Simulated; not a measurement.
# GeH5 (doublet): correlated methods under varied settings at distance Ge1–H5 along a hydrogen transfer = 1.805 Å

What do other methods and options give for GeH5 (doublet) at this geometry, and how long do they take?

The runs use an electronic-structure code, Gaussian basis; the settings change from run to run.

7 further runs of the same task are left out: 7 that didn't finish.

### 1 The geometry

The geometry derives from fragments relaxed apart (PBE0/def2-TZVP) and kept rigid, so it is no stationary point. A hydrogen atom is moved between rigid fragments. No spin-orbit coupling is included. The filled d shell of Ge may be among the frozen orbitals whatever the setting's name suggests; the logs give the count.

6 atoms, charge 0, spin multiplicity 2.

Atoms are counted from 1 here; the program's logs count them from 0.

Bond lengths: Ge1–H2 1.534 Å, Ge1–H3 1.534 Å, Ge1–H4 1.534 Å, Ge1–H5 1.805 Å, H5–H6 0.790 Å. Angles: H2–Ge1–H3 109.5°, H2–Ge1–H4 109.5°, H2–Ge1–H5 109.5°, H3–Ge1–H4 109.5°, H3–Ge1–H5 109.5°, H4–Ge1–H5 109.5°, Ge1–H5–H6 180.0°.

### 2 MP2 on UHF/cc-pVDZ

The input, in.yaml:

```yaml
crystal:
  periodic: [false, false, false]
  atoms:
    - {symbol: Ge, position_ang: [-0.037184, 0.000000, 0.000000]}
    - {symbol: H, position_ang: [-0.548633, 1.446599, 0.000000]}
    - {symbol: H, position_ang: [-0.548633, -0.723300, 1.252791]}
    - {symbol: H, position_ang: [-0.548633, -0.723299, -1.252792]}
    - {symbol: H, position_ang: [1.767816, 0.000000, 0.000000]}
    - {symbol: H, position_ang: [2.557816, 0.000000, 0.000000]}
basis:
  gaussian: {orbitals: cc-pVDZ, fitting: {mean_field: def2-universal-jkfit}}
magnetization: {spin_polarized: true, initial_magnetization: 1}
correlation: {method: mp2, electrons: outside_noble_gas}
output: {forces: true}
```

Command:

```
dft run in.yaml --threads 1 --pin off --events-out ev --progress --plain --max-ram 2393MiB
```

Standard output:

```text
Functional definition: HF
  name "HF"
  cite "Fock, Z. Phys. 61, 126 (1930) doi:10.1007/BF01340294"
  parent pbe
  exchange = exact_x
  correlation = 0
356 factors; integrals over basis functions are off by at most 3.7e-1 eV
mean field evaluation 1: about -56548.0219 eV, gradient 7.5e0 eV
mean field evaluation 2: about -56548.6247 eV, gradient 2.4e0 eV
mean field evaluation 4: about -56548.7071 eV, gradient 3.4e-1 eV
mean field evaluation 8: about -56548.7096 eV, gradient 1.5e-6 eV
mean field -56548.70961861 eV, -2078.1267483919 hartree, gradient 1.5e-6 eV, S^2 0.767165; 0 other end points of the search recorded, 0 dependent functions left out
14 core orbitals not correlated: weight in the atoms' cores, before any rotation towards them, 0.999 or more for the frozen orbitals, at most 0.000 for the correlated occupied ones
reference -56548.70961861 eV, -2078.1267483919 hartree; 5, 4 occupied and 33, 34 virtual orbitals, 356 factors
second order -3.36153811 eV of doubles, -0.00000000 eV of singles
the calculation of the forces begins
Total energy: -56552.07115672 eV, -2078.2502826390 hartree
Atom 0 at    -0.037184     0.000000     0.000000 Å, force    -1.687937    -0.000000    -0.000000 eV/Å
Atom 1 at    -0.548633     1.446599     0.000000 Å, force    -0.012183     0.149556     0.000000 eV/Å
Atom 2 at    -0.548633    -0.723300     1.252791 Å, force    -0.012183    -0.074778     0.129519 eV/Å
Atom 3 at    -0.548633    -0.723299    -1.252792 Å, force    -0.012183    -0.074778    -0.129519 eV/Å
Atom 4 at     1.767816     0.000000     0.000000 Å, force     0.503077    -0.000000     0.000000 eV/Å
Atom 5 at     2.557816     0.000000     0.000000 Å, force     1.221409     0.000000    -0.000000 eV/Å
Dipole moment:     0.065832     0.000000    -0.000000 e Å
```

Wall time 0.66 s (1 thread of Intel Xeon Platinum 8375C at 2.90GHz, shared host).

From the report: ⟨S²⟩ of the determinant 0.767 (pure doublet: 0.75).

### 3 BCCD(T) on ROHF/6-31G*

in.yaml, as its differences from that of step 2:

```diff
@@ -10,5 +10,5 @@
 basis:
-  gaussian: {orbitals: cc-pVDZ, fitting: {mean_field: def2-universal-jkfit}}
-magnetization: {spin_polarized: true, initial_magnetization: 1}
-correlation: {method: mp2, electrons: outside_noble_gas}
-output: {forces: true}
+  gaussian: {orbitals: "6-31G*"}
+magnetization: {spin_polarized: false, initial_magnetization: 1}
+correlation: {method: bccd_t, electrons: outside_noble_gas, diis_vectors: 4}
+scf: {lower_state_search: full}
```

Launched as before.

Standard output, shortened:

```text
Functional definition: HF
  name "HF"
  cite "Fock, Z. Phys. 61, 126 (1930) doi:10.1007/BF01340294"
  parent pbe
[...]
470 factors; integrals over basis functions are off by at most 8.2e-4 eV
[...]
mean field -56541.38128980 eV, -2077.8574372752 hartree, gradient 1.6e-6 eV, S^2 0.750000; 3 other end points of the search recorded, 0 dependent functions left out
14 core orbitals not correlated: weight in the atoms' cores, before any rotation towards them, 1.000 or more for the frozen orbitals, at most 0.000 for the correlated occupied ones
reference -56541.38128980 eV, -2077.8574372752 hartree; 5, 4 occupied and 26, 27 virtual orbitals, 470 factors
second order -2.51222032 eV of doubles, -0.06630595 eV of singles
cycle   1  -3.15181355 eV  change   -5.7e-1 eV  update   6.2e-2
[...]
cycle  10  -3.39074453 eV  change    8.5e-6 eV  update   2.9e-6
perturbative correction -0.06406307 eV, -0.0023542743 hartree
Total energy: -56544.83609739 eV, -2077.9843991126 hartree
```

Run time: 1.7 s. Hardware: 1 thread of Intel Xeon Platinum 8375C at 2.90GHz, shared host.

From the report: correlation -3.4548 eV; largest double amplitude 0.04.

### 4 CCSD(T)/def2-SVP

in.yaml, as its differences from that of step 3:

```diff
@@ -10,5 +10,6 @@
 basis:
-  gaussian: {orbitals: "6-31G*"}
+  gaussian: {orbitals: def2-SVP}
 magnetization: {spin_polarized: false, initial_magnetization: 1}
-correlation: {method: bccd_t, electrons: outside_noble_gas, diis_vectors: 4}
-scf: {lower_state_search: full}
+hamiltonian: {xc: {name: PBE0}}
+correlation: {method: ccsd_t, electrons: outside_noble_gas}
+scf: {lower_state_search: off}
```

The command is unchanged.

Standard output, shortened:

```text
Functional definition: PBE0
  name "PBE0"
  cite "Adamo & Barone, J. Chem. Phys. 110, 6158 (1999) doi:10.1063/1.478522"
  cite "Perdew, Burke & Ernzerhof, Phys. Rev. Lett. 77, 3865 (1996) doi:10.1103/PhysRevLett.77.3865"
  parent pbe
[...]
573 factors; integrals over basis functions are off by at most 1.4e-3 eV
[...]
mean field -56582.30945051 eV, -2079.3615194393 hartree, gradient 3.5e-6 eV, S^2 0.750000; 0 other end points of the search recorded, 0 dependent functions left out
14 core orbitals not correlated: weight in the atoms' cores, before any rotation towards them, 0.999 or more for the frozen orbitals, at most 0.000 for the correlated occupied ones
reference -56541.95369928 eV, -2077.8784729357 hartree; 5, 4 occupied and 38, 39 virtual orbitals, 573 factors
second order -3.57288333 eV of doubles, -0.21811266 eV of singles
cycle   1  -4.38480792 eV  change   -6.0e-1 eV  update   5.2e-2
[...]
cycle   9  -4.59637408 eV  change    4.0e-6 eV  update   5.3e-6
perturbative correction -0.08667723 eV, -0.0031853293 hartree
Total energy: -56546.63675058 eV, -2078.0505718969 hartree
Checks for a lower state left out: stability, starts, cluster_reference, orbital_swaps, neighbouring_geometries, increment
```

Run time: 1.7 s. Hardware: 1 thread of Intel Xeon Platinum 8375C at 2.90GHz, shared host.

From the report: correlation -4.6831 eV; T1 0.021; largest double amplitude 0.04. The orbitals are Kohn-Sham ones, so correlation energy and T1 don't compare with those on Hartree-Fock orbitals.

### 5 CCSDT(Q)/B on ROHF/STO-3G

in.yaml, as its differences from that of step 4:

```diff
@@ -10,6 +10,5 @@
 basis:
-  gaussian: {orbitals: def2-SVP}
+  gaussian: {orbitals: STO-3G}
 magnetization: {spin_polarized: false, initial_magnetization: 1}
-hamiltonian: {xc: {name: PBE0}}
-correlation: {method: ccsd_t, electrons: outside_noble_gas}
-scf: {lower_state_search: off}
+correlation: {method: ccsdt_q_b, electrons: outside_noble_gas, diis_vectors: 1}
+accuracy: high
```

The command is unchanged.

Standard output, shortened:

```text
Functional definition: HF
  name "HF"
  cite "Fock, Z. Phys. 61, 126 (1930) doi:10.1007/BF01340294"
  parent pbe
[...]
310 factors; integrals over basis functions are off by at most 3.4e-8 eV
[...]
mean field -55906.44092947 eV, -2054.5238094114 hartree, gradient 1.6e-8 eV, S^2 0.750000; 0 other end points of the search recorded, 0 dependent functions left out
14 core orbitals not correlated, not the lowest: weight in the atoms' cores, before any rotation towards them, 0.808 or more for the frozen orbitals, at most 0.178 for the correlated occupied ones
reference -55906.44092947 eV, -2054.5238094114 hartree; 5, 4 occupied and 4, 5 virtual orbitals, 310 factors
second order -1.24731766 eV of doubles, -0.04618260 eV of singles
cycle   1  -1.74553258 eV  change   -4.5e-1 eV  update   5.7e-2
[...]
cycle  26  -2.02574592 eV  change  -2.6e-10 eV  update  3.8e-10
perturbative correction -0.00031667 eV, -0.0000116374 hartree
Total energy: -55908.46699206 eV, -2054.5982658381 hartree
```

Wall time 1.9 s (1 thread of Intel Xeon Platinum 8375C at 2.90GHz, shared host).

From the report: correlation -2.0261 eV; T1 0.014; largest double amplitude 0.07.

### 6 The runs in one table

Where basis and cores are those of an earlier UCCSDT(Q)/cc-pVDZ run (-56553.1039 eV), and the state is the same kind, the miss against it is given.

```tsv
level	correlated	functions	energy (eV)	from UCCSDT(Q) (meV)	time
MP2 on UHF/cc-pVDZ	outside noble gas	52	-56552.0712	1032.8	0.66 s
BCCD(T) on ROHF/6-31G*	outside noble gas	45	-56544.8361		1.7 s
CCSD(T)/def2-SVP (on PBE0 orbitals)	outside noble gas	57	-56546.6368		1.7 s
CCSDT(Q)/B on ROHF/STO-3G	outside noble gas	23	-55908.4670		1.9 s
```

### 7 What came out

```
quantity                             value
    runs                                 4
quickest        MP2 on UHF/cc-pVDZ, 0.66 s
 slowest  CCSDT(Q)/B on ROHF/STO-3G, 1.9 s
```

**Reading.** Total energies in different bases, with other cores or another treatment of relativity can't be set against each other. CCSDT(Q)/B on ROHF/STO-3G took 3 times as long as MP2 on UHF/cc-pVDZ; the jobs differ in more than the method.
